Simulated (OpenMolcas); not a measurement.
# Ir³⁺ among point charges: CASSCF and CASPT2 levels and susceptibility

Aim: the splitting of the states of Ir³⁺ in the field of 2 point charges, its lowest levels with spin-orbit coupling and its magnetic susceptibility.

Method: state-averaged CASSCF and CASPT2, spin-orbit coupling by RASSI with atomic mean-field integrals. Code: OpenMolcas 26.06.

## Step 1: Starting point

```
Species                           : Ir³⁺ (iridium, Z = 77, 74 electrons)
Basis                             : ANO-RCC-VTZP [8s7p5d3f1g], 84 functions
Scalar Hamiltonian                : DKH2, point nucleus
Inactive shells                   : 1s 2s 2p 3s 3p 3d 4s 4p 4d 4f 5s 5p
Active space                      : 6 electrons in 5 orbitals (5d)
Some configurations of this space : 5d⁶
Orbitals                          : optimised for each spin and parity, averaged over all roots
```

Outer shells as boxes (Hund's rule):

5d6
```
5d [↑↓][↑ ][↑ ][↑ ][↑ ]
```

The ion sits among 2 point charges of -1 e arranged as a linear pair (D∞h), 2.25 Å from the ion.

Each step is its own input file, run in one work folder so that later steps find the files of earlier ones. Labels, J, g values, rates, χT and fits are worked out afterwards by a script from the matrices that RASSI stores. The input lists half of the charges; inversion (Group=XYZ) makes the rest.

## Step 2: One- and two-electron integrals

File a.inp:

```
&GATEWAY
Coord
1

Ir 0.0 0.0 0.0
Basis=ANO-RCC-VTZP
Group=XYZ
NoMove
AngMom=0.0 0.0 0.0
AMFI
XField
1 Angstrom 0
0.000000 0.000000 2.250000 -1.000000
&SEWARD
```

The run is started by

```bash
OMP_NUM_THREADS=1 MOLCAS_MEM=1689 MOLCAS_PROJECT=a pymolcas a.inp > a.log
```

Standard output:

```text
Basis set label: IR.ANO-RCC...8S7P5D3F1G.

      Electronic valence basis set:
      ------------------
      Associated Effective Charge  77.000000 au
      Associated Actual Charge     77.000000 au
      Nuclear Model: Point charge

      Shell  nPrim  nBasis  Cartesian Spherical Contaminant
         s      24       8        X
         p      21       7        X
         d      15       5                 X
         f      11       3                 X
         g       4       1                 X
                  Relativistic Douglas-Kroll-Hess integrals:
                    - DKH order of Hamiltonian: 2
                    - DKH order of Properties : 0
                  Atomic mean-field integrals
```

## Step 3: Reference wave functions, quintets of even parity, 5 roots

File a.inp:

```
&RASSCF
FileOrb=start.orb
Symmetry=1
Spin=5
nActEl=6 0 0
Inactive=15 19
Ras2=5 0
CIRoot=5 5 1
SDav=5
CIMx=300
Iter=120 100
PrWF=0.3
OrbListing=Nothing
MaxOrb=0
>>> COPY $Project.JobIph JOB001
```

The run is started by

```bash
OMP_NUM_THREADS=1 MOLCAS_MEM=1689 MOLCAS_PROJECT=a pymolcas a.inp > a.log
```

start.orb holds the contracted functions of the basis, ordered by shell, or the orbitals of the step before.

Standard output (excerpt; [...] marks lines left out):

```text
[...]
      Number of active orbitals                  5
[...]
      Spin quantum number                      2.0
[...]
      Active orbitals                            5   0
[...]
      Number of CSFs                             5
      Number of root(s) required                 5
[...]
      Convergence after 11 iterations
[...]
      Natural orbitals and occupation numbers for root  1
      sym 1:   1.000000   1.000000   1.000000   2.000000   1.000000
      Natural orbitals and occupation numbers for root  2
      sym 1:   2.000000   1.000000   1.000000   1.000000   1.000000
      Natural orbitals and occupation numbers for root  3
      sym 1:   1.000000   2.000000   1.000000   1.000000   1.000000
::    RASSCF root number  1 Total energy: -17810.21215897
::    RASSCF root number  2 Total energy: -17810.21215897
::    RASSCF root number  3 Total energy: -17810.19354843
::    RASSCF root number  4 Total energy: -17810.19354843
::    RASSCF root number  5 Total energy: -17810.18252025
```

## Step 4: Reference wave functions, triplets of even parity, 45 roots

File a.inp:

```
&RASSCF
FileOrb=start.orb
Symmetry=1
Spin=3
nActEl=6 0 0
Inactive=15 19
Ras2=5 0
CIRoot=45 45 1
SDav=45
CIMx=300
Iter=120 100
PrWF=0.3
OrbListing=Nothing
MaxOrb=0
>>> COPY $Project.JobIph JOB002
```

Standard output (excerpt; [...] marks lines left out):

```text
[...]
      Number of active orbitals                  5
[...]
      Spin quantum number                      1.0
[...]
      Active orbitals                            5   0
[...]
      Number of CSFs                            45
      Number of root(s) required                45
[...]
      Convergence after  7 iterations
[...]
      Natural orbitals and occupation numbers for root  1
      sym 1:   1.419870   1.441677   0.276908   1.441677   1.419870
      Natural orbitals and occupation numbers for root  2
      sym 1:   1.419870   1.441677   0.276908   1.441677   1.419870
      Natural orbitals and occupation numbers for root  3
      sym 1:   1.277878   1.435101   0.574043   1.435101   1.277878
::    RASSCF root number  1 Total energy: -17810.13248051
::    RASSCF root number  2 Total energy: -17810.13248051
::    RASSCF root number  3 Total energy: -17810.13197591
[...]
::    RASSCF root number 27 Total energy: -17810.09195821
::    RASSCF root number 28 Total energy: -17810.09195821
::    RASSCF root number 29 Total energy: -17810.09061664
::    RASSCF root number 30 Total energy: -17810.09061664
```

## Step 5: CASSCF: singlets of even parity, 50 roots

File a.inp:

```
&RASSCF
FileOrb=start.orb
Symmetry=1
Spin=1
nActEl=6 0 0
Inactive=15 19
Ras2=5 0
CIRoot=50 50 1
SDav=50
CIMx=300
Iter=120 100
PrWF=0.3
OrbListing=Nothing
MaxOrb=0
>>> COPY $Project.JobIph JOB003
```

Standard output (excerpt; [...] marks lines left out):

```text
[...]
      Number of active orbitals                  5
[...]
      Spin quantum number                      0.0
[...]
      Active orbitals                            5   0
[...]
      Number of CSFs                            50
      Number of root(s) required                50
[...]
      Convergence after  7 iterations
[...]
      Natural orbitals and occupation numbers for root  1
      sym 1:   1.191759   1.502713   0.611057   1.191759   1.502713
      Natural orbitals and occupation numbers for root  2
      sym 1:   0.737515   1.498921   1.083053   1.168740   1.511771
      Natural orbitals and occupation numbers for root  3
      sym 1:   1.168740   1.498921   0.737515   1.083053   1.511771
::    RASSCF root number  1 Total energy: -17810.09303860
::    RASSCF root number  2 Total energy: -17810.09147066
::    RASSCF root number  3 Total energy: -17810.09147066
[...]
::    RASSCF root number 27 Total energy: -17810.04801802
::    RASSCF root number 28 Total energy: -17810.03774276
::    RASSCF root number 29 Total energy: -17810.02482509
::    RASSCF root number 30 Total energy: -17810.01894484
```

## Step 6: RASSI: spin-orbit coupling between the states

File a.inp:

```
&RASSI
NrOfJobIphs=3 5 45 50
1 2 3 4 5
1 2 3 4 5 6 7 8 9 10 11 12 13 14 15 16 17 18 19 20 21 22 23 24 25 26 27
28 29 30 31 32 33 34 35 36 37 38 39 40 41 42 43 44 45
1 2 3 4 5 6 7 8 9 10 11 12 13 14 15 16 17 18 19 20 21 22 23 24 25 26 27
28 29 30 31 32 33 34 35 36 37 38 39 40 41 42 43 44 45 46 47 48 49 50
IphNames
JOB001
JOB002
JOB003
EJob
SpinOrbit
DIPRint=1.0
SOCoupling=1000.0
Subsets=2
Property=9
'ANGMOM' 1 'ANGMOM' 2 'ANGMOM' 3 'MLTPL  1' 1 'MLTPL  1' 2 'MLTPL  1' 3
'AMFI' 1 'AMFI' 2 'AMFI' 3
SOProperty=3
'ANGMOM' 1 'ANGMOM' 2 'ANGMOM' 3
```

Standard output:

```text
SPIN-FREE ENERGIES:
  (Shifted by EMIN (a.u.) =     -17810.2121589687)

 SF State       Relative EMIN(au)   Rel lowest level(eV)    D:o, cm**(-1)      L_eff

     1             0.0000000000        0.0000000000              0.0000         2.0
     2             0.0000000000        0.0000000000              0.0000         2.0
     3             0.0186105421        0.5064186499           4084.5419         2.0
     4             0.0186105421        0.5064186499           4084.5419         2.0
     5             0.0296387209        0.8065106820           6504.9473         2.0
     6             0.0796784581        2.1681612981          17487.4002         4.2
     7             0.0796784581        2.1681612981          17487.4002         4.2
     8             0.0801830543        2.1818920613          17598.1463         4.6
     9             0.0820068324        2.2315195911          17998.4193         4.8
    10             0.0820068324        2.2315195911          17998.4193         4.8
    11             0.0834142237        2.2698166606          18307.3060         4.6
    12             0.0834142237        2.2698166606          18307.3060         4.6
    13             0.0898028803        2.4436608610          19709.4540         4.7
    14             0.0898028803        2.4436608610          19709.4540         4.7
    15             0.0932782499        2.5382304871          20472.2095         1.7
    16             0.1000946341        2.7237137487          21968.2329         2.0
    17             0.1000946341        2.7237137487          21968.2329         2.0
    18             0.1035045538        2.8165023916          22716.6238         5.0
    19             0.1035045538        2.8165023916          22716.6238         5.0
    20             0.1036962745        2.8217193790          22758.7016         4.1
    21             0.1036962745        2.8217193790          22758.7016         4.1
    22             0.1049529205        2.8559144570          23034.5035         3.5
    23             0.1049529205        2.8559144570          23034.5035         3.5
    24             0.1075378516        2.9262540168          23601.8303         3.1
    25             0.1089442669        2.9645245253          23910.5028         3.1
    26             0.1089442669        2.9645245253          23910.5028         3.1
    27             0.1118447450        3.0434505567          24547.0842         3.6
    28             0.1164870597        3.1697743737          25565.9545         3.8
    29             0.1164870597        3.1697743737          25565.9545         3.8
    30             0.1165721890        3.1720908608          25584.6382         3.3
    31             0.1165721890        3.1720908608          25584.6382         3.3
    51             0.1191203729        3.2414304779          26143.8999         5.4
    33             0.1202007572        3.2708292321          26381.0169         4.4
    32             0.1202007572        3.2708292321          26381.0169         4.4
    52             0.1206883136        3.2840963180          26488.0231         5.5
    53             0.1206883136        3.2840963180          26488.0231         5.5
    34             0.1215423292        3.3073352657          26675.4579         3.9
    35             0.1215423292        3.3073352657          26675.4579         3.9
    54             0.1240215013        3.3747969754          27219.5733         5.8
    55             0.1240215013        3.3747969754          27219.5733         5.8
Eigenvalues of complex Hamiltonian:
   -----------------------------------
  (Shifted by EMIN (a.u.) =     -17810.2121589687)

 SO State       Relative EMIN(au)   Rel lowest level(eV)    D:o, cm**(-1)     J-value

     1            -0.0345390258        0.0000000000              0.0000         1.6
     2            -0.0345390258        0.0000000000              0.0000         1.6
     3            -0.0277220168        0.1855002653           1496.1605         2.8
     4            -0.0277220168        0.1855002653           1496.1605         2.8
     5            -0.0216207400        0.3515244648           2835.2360         3.3
     6            -0.0216207400        0.3515244649           2835.2360         3.3
     7            -0.0167001244        0.4854212360           3915.1863         3.6
     8            -0.0167001244        0.4854212361           3915.1863         3.6
     9            -0.0145301234        0.5444699721           4391.4465         3.7
    10             0.0003769436        0.9501119286           7663.1695         2.3
    11             0.0005507542        0.9548415569           7701.3165         2.4
    12             0.0010864762        0.9694192962           7818.8939         2.5
    13             0.0010864762        0.9694192961           7818.8939         2.5
    14             0.0023385962        1.0034912154           8093.7025         2.2
    15             0.0023385962        1.0034912154           8093.7025         2.2
    16             0.0041849338        1.0537326209           8498.9268         1.5
    17             0.0041849338        1.0537326209           8498.9268         1.5
    18             0.0100090220        1.2122141343           9777.1664         2.4
    19             0.0100090220        1.2122141343           9777.1664         2.4
    20             0.0166234298        1.3922013410          11228.8611         2.0
    21             0.0200687673        1.4859537500          11985.0253         1.7
    22             0.0200687673        1.4859537500          11985.0253         1.7
    23             0.0268338948        1.6700422483          13469.7991         0.8
    24             0.0283955529        1.7125371294          13812.5435         1.1
    25             0.0283955529        1.7125371294          13812.5435         1.1
    26             0.0438006102        2.1317300938          17193.5627         2.0
    27             0.0438006102        2.1317300939          17193.5627         2.0
    28             0.0531087371        2.3850171297          19236.4605         3.0
    29             0.0531087371        2.3850171297          19236.4605         3.0
    30             0.0535308319        2.3965029153          19329.0996         3.7
    31             0.0555982656        2.4527606529          19782.8488         3.7
    32             0.0555982657        2.4527606531          19782.8488         3.7
    33             0.0574801821        2.5039702094          20195.8817         3.6
    34             0.0574801821        2.5039702094          20195.8817         3.6
    35             0.0630266665        2.6548977382          21413.1944         5.5
    36             0.0630266665        2.6548977386          21413.1944         5.5
    37             0.0635469563        2.6690555455          21527.3848         5.2
    38             0.0635469563        2.6690555455          21527.3848         5.2
    39             0.0640588537        2.6829849812          21639.7332         4.4
    40             0.0640588537        2.6829849811          21639.7332         4.4
    41             0.0641152722        2.6845202074          21652.1157         5.7
Weights of the five most important spin-orbit-free states for each spin-orbit state.

 SO State  Total energy (au)           Spin-free states, spin, and weights
 -------------------------------------------------------------------------------------------------------
    1        -0.034539       2 2.0  0.4287    1 2.0  0.4287    7 1.0  0.0323    6 1.0  0.0323   20 1.0  0.0263
    2        -0.034539       2 2.0  0.4287    1 2.0  0.4287    7 1.0  0.0323    6 1.0  0.0323   21 1.0  0.0263
    3        -0.027722       2 2.0  0.3440    1 2.0  0.3440    4 2.0  0.0947    3 2.0  0.0947   23 1.0  0.0260
    4        -0.027722       2 2.0  0.3440    1 2.0  0.3440    4 2.0  0.0947    3 2.0  0.0947   23 1.0  0.0260
    5        -0.021621       2 2.0  0.3298    1 2.0  0.1957    4 2.0  0.1487    3 2.0  0.1487    5 2.0  0.0544
    6        -0.021621       1 2.0  0.3298    2 2.0  0.1957    4 2.0  0.1487    3 2.0  0.1487    5 2.0  0.0544
    7        -0.016700       4 2.0  0.3355    2 2.0  0.1733    1 2.0  0.1733    5 2.0  0.1375   16 1.0  0.0419
    8        -0.016700       3 2.0  0.3355    1 2.0  0.1733    2 2.0  0.1733    5 2.0  0.1375   17 1.0  0.0419
    9        -0.014530       3 2.0  0.2061    4 2.0  0.2061    5 2.0  0.1885    1 2.0  0.1081    2 2.0  0.1081
   10         0.000377       5 2.0  0.2266    1 2.0  0.2261    2 2.0  0.2261   17 1.0  0.0528   16 1.0  0.0528
   11         0.000551       1 2.0  0.3665    2 2.0  0.3665    4 2.0  0.0843    3 2.0  0.0843   17 1.0  0.0451
   12         0.001086       2 2.0  0.2306    1 2.0  0.2306    5 2.0  0.2188    4 2.0  0.1379   16 1.0  0.0395
```

These steps took 21 s in all on 1 thread of Arm Neoverse V2, shared host.

States without spin-orbit coupling:

```csv
state,degeneracy,E (cm-1),free-ion L (%)
5Delta,2,0,D (100)
5Pi,2,4085,D (100)
5Sigma,1,6505,D (100)
3Phi,2,17487,H (41)
3Sigma,1,17598,H (82)
3Pi,2,17998,H (87)
3Delta,2,18307,H (74)
3Gamma,2,19709,H (64)
3Sigma,1,20472,P (88)
3Pi,2,21968,P (55)
3H,2,22717,H (100)
3Phi,2,22759,H (51)
3Delta,2,23035,F (70)
3Sigma,1,23602,F (90)
3Pi,2,23911,F (71)
3Sigma,1,24547,G (74)
3Delta,2,25566,G (77)
3Pi,2,25585,G (67)
1Sigma,1,26144,I (70)
3Gamma,2,26381,G (64)
1Pi,2,26488,I (75)
3Phi,2,26675,G (68)
1Delta,2,27220,I (89)
1Phi,2,27987,I (95)
```

With spin-orbit coupling:

```tsv
E (cm-1)	Degeneracy	2S+1	g
0.0	2	5	0.00 0.00 11.70
1496	2	5	0.00 0.00 8.28
2835	2	5	0.00 0.00 4.88
3915	2	5	0.00 0.00 1.80
4391	1	5	
7663	1	5	
7701	1	5	
7819	2	5	0.00 0.00 1.67
8094	2	5	0.00 0.00 5.40
8499	2	5	0.00 0.00 9.34
9777	2	5	0.00 0.00 4.75
11229	1	5	
11985	2	5	0.00 0.00 7.25
13470	1	5	
13813	2	5	0.00 0.00 3.34
17194	2	3	0.00 0.00 9.37
19236	2	3	0.00 0.00 7.36
19329	1	3	
19783	2	3	0.00 0.00 2.42
20196	2	3	0.00 0.00 5.06
21413	2	3	0.00 0.00 3.11
21527	2	3	0.00 0.00 4.90
21640	2	3	0.00 0.00 6.86
21652	1	3
```

The table of states holds 24 of 58 computed; the rest, higher up, is left out. Principal g values are given for doublets only; a zero marks a field direction without first-order Zeeman splitting.

Powder χT (cm³ K/mol): 4.28 at 2 K, 4.28 at 5 K, 4.29 at 10 K, 4.30 at 20 K, 4.33 at 50 K, 4.39 at 100 K, 4.44 at 150 K, 4.50 at 200 K, 4.55 at 250 K, 4.60 at 300 K.

Orbitals of the lowest block (energies include the constant potential of the surroundings):

```csv
shell,space,energy (hartree),mean occupation,⟨r²⟩ (bohr²)
1s,inactive,-2806.9605,2.000,0.000388
2s,inactive,-497.4100,2.000,0.00633
2p,inactive,-434.2779,6.000,0.00529
3s,inactive,-119.3185,2.000,0.0413
3p,inactive,-100.4132,6.000,0.0421
3d,inactive,-78.5939,10.000,0.0352
4s,inactive,-27.2922,2.000,0.203
4p,inactive,-20.9456,6.000,0.229
4d,inactive,-12.7979,10.000,0.264
4f,inactive,-3.7361,14.000,0.342
5s,inactive,-4.9218,2.000,1.10
5p,inactive,-3.1542,6.000,1.44
5d,RAS2,,6.000,2.72
```

## Step 7: CASPT2: IPEA 0.25, imaginary shift 0.1 (closed shells correlated: 5s 5p)

File a.inp:

```
>>> COPY JOB001 $Project.JobIph
&CASPT2
Multistate=5 1 2 3 4 5
NoMult
Frozen=14 16
IPEA=0.25
Imaginary=0.1
MaxIter=60
WThr=0.0 0.3 0.05
PrWF=0.5
NoMix
>>> COPY JOB002 $Project.JobIph
&CASPT2
Multistate=45 1 2 3 4 5 6 7 8 9 10 11 12 13 14 15 16 17 18 19 20 21 22
23 24 25 26 27 28 29 30 31 32 33 34 35 36 37 38 39 40 41 42 43 44 45
NoMult
Frozen=14 16
IPEA=0.25
Imaginary=0.1
MaxIter=60
WThr=0.0 0.3 0.05
PrWF=0.5
NoMix
>>> COPY JOB003 $Project.JobIph
&CASPT2
Multistate=50 1 2 3 4 5 6 7 8 9 10 11 12 13 14 15 16 17 18 19 20 21 22
23 24 25 26 27 28 29 30 31 32 33 34 35 36 37 38 39 40 41 42 43 44 45 46
47 48 49 50
NoMult
Frozen=14 16
IPEA=0.25
Imaginary=0.1
MaxIter=60
WThr=0.0 0.3 0.05
PrWF=0.5
NoMix
```

Standard output (excerpt; [...] marks lines left out):

```text
[...]
      Active orbitals                            5   0
[...]
      E2 (Variational):          -0.3383765261
      Total energy:          -17810.5505354948
[...]
::    CASPT2 Root  1     Total energy: -17810.55053549
::    CASPT2 Root  2     Total energy: -17810.55062504
[...]
::    CASPT2 Root 27     Total energy: -17810.40813542
::    CASPT2 Root 28     Total energy: -17810.39735344
::    CASPT2 Root 29     Total energy: -17810.39449697
::    CASPT2 Root 30     Total energy: -17810.38724921
```

This run: 15 s of run time, 1 thread of Arm Neoverse V2, shared host.

SS-CASPT2: lowest energy less the reference's lowest, -0.3384 hartree; reference weights 0.926 to 0.945.

Spin-free states, with their symmetry labels:

```csv
state,degeneracy,E (cm-1),free-ion L (%)
5Delta,2,0,D (100)
5Pi,2,4182,D (100)
5Sigma,1,6543,D (100)
3Phi,2,15938,H (41)
3Sigma,1,16050,H (82)
3Pi,2,16400,H (87)
3Delta,2,16699,H (74)
3Gamma,2,17580,H (64)
3Sigma,1,17868,P (88)
3Pi,2,18905,P (55)
3Sigma,1,20545,G (74)
3Delta,2,20702,F (70)
3Phi,2,20980,H (51)
3H,2,21007,H (100)
3Sigma,1,21036,F (90)
3Pi,2,21442,F (71)
3Delta,2,22355,G (77)
3Pi,2,22380,G (67)
1Sigma,1,23433,I (70)
3Phi,2,23662,G (68)
1Pi,2,23686,I (75)
3Gamma,2,23832,G (64)
1Delta,2,24682,I (89)
1Phi,2,25488,I (95)
```

With spin-orbit coupling:

```csv
E (cm-1),Degeneracy,2S+1,g
0,2,5,0.00 0.00 11.63
1500,2,5,0.00 0.00 8.25
2790,2,5,0.00 0.00 4.88
3740,2,5,0.00 0.00 1.83
4100,1,5,
7080,1,5,
7520,2,5,0.00 0.00 1.76
7680,1,5,
7930,2,5,0.00 0.00 5.33
8600,2,5,0.00 0.00 9.25
9460,2,5,0.00 0.00 4.55
11220,1,5,
11430,2,5,0.00 0.00 7.09
12890,1,5,
13590,2,5,0.00 0.00 3.20
15610,2,3,0.00 0.00 9.29
17480,1,3,
17520,2,3,0.00 0.00 7.27
17690,2,3,0.00 0.00 2.53
18180,2,3,0.00 0.00 4.94
19890,2,3,0.00 0.00 3.03
20010,2,3,0.00 0.00 5.04
20070,2,3,0.00 0.00 11.83
20110,2,3,0.00 0.00 6.98
```

Powder χT (cm³ K/mol): 4.23 at 2 K, 4.23 at 5 K, 4.24 at 10 K, 4.25 at 20 K, 4.28 at 50 K, 4.34 at 100 K, 4.39 at 150 K, 4.44 at 200 K, 4.50 at 250 K, 4.55 at 300 K.

## Step 8: The methods side by side

A. CASSCF
B. SS-CASPT2, IPEA 0.25, imaginary shift 0.1 (closed shells correlated: 5s 5p)

```csv
method,ground state,first state of that spin (cm-1),first gap with spin-orbit (cm-1),χT at 300 K
A,5Delta,5Pi 4085,1496.2,4.60
B,5Delta,5Pi 4182,1501.9,4.55
```

## Step 9: Summary of results

| quantity | value |
| --- | --- |
| method | SS-CASPT2, IPEA 0.25, imaginary shift 0.1 (closed shells correlated: 5s 5p) |
| spin-free ground state | 5Delta, 2-fold in its orbital part |
| first state of the same spin within the active space | 5Pi at 4180 cm⁻¹ |
| lowest level | 2-fold, g = 0.00, 0.00, 11.63 |
| next level | 1501.9 cm⁻¹ |
| χT at 300 K | 4.55 cm³ K/mol |
| effective moment at 300 K | 6.03 μB |

Cost by method:

```csv
method,time of its own steps,time with the reference
A. CASSCF,21 s,21 s
"B. SS-CASPT2, IPEA 0.25, imaginary shift 0.1, +5s 5p",15 s,36 s
```

Times are of one thread on a shared host.

In words: The spin-free ground state (5Delta) comes to 100 % from free-ion D terms and keeps the highest spin of the shell. χT at 300 K is 4.55, against 3.01 cm³ K/mol for the spin alone, so orbital moment adds to it. An active space of the d shell alone favours high spin; real ions in strong fields can be low spin. CASPT2 does not keep the components of a term degenerate, and the means are used. The field of point charges can differ much from that of real complexes. With metal d orbitals alone active, the gaps between spin states are rough; where two lie within a few thousand cm-1, their order is open. This is an electrostatic model: the charges have no orbitals.
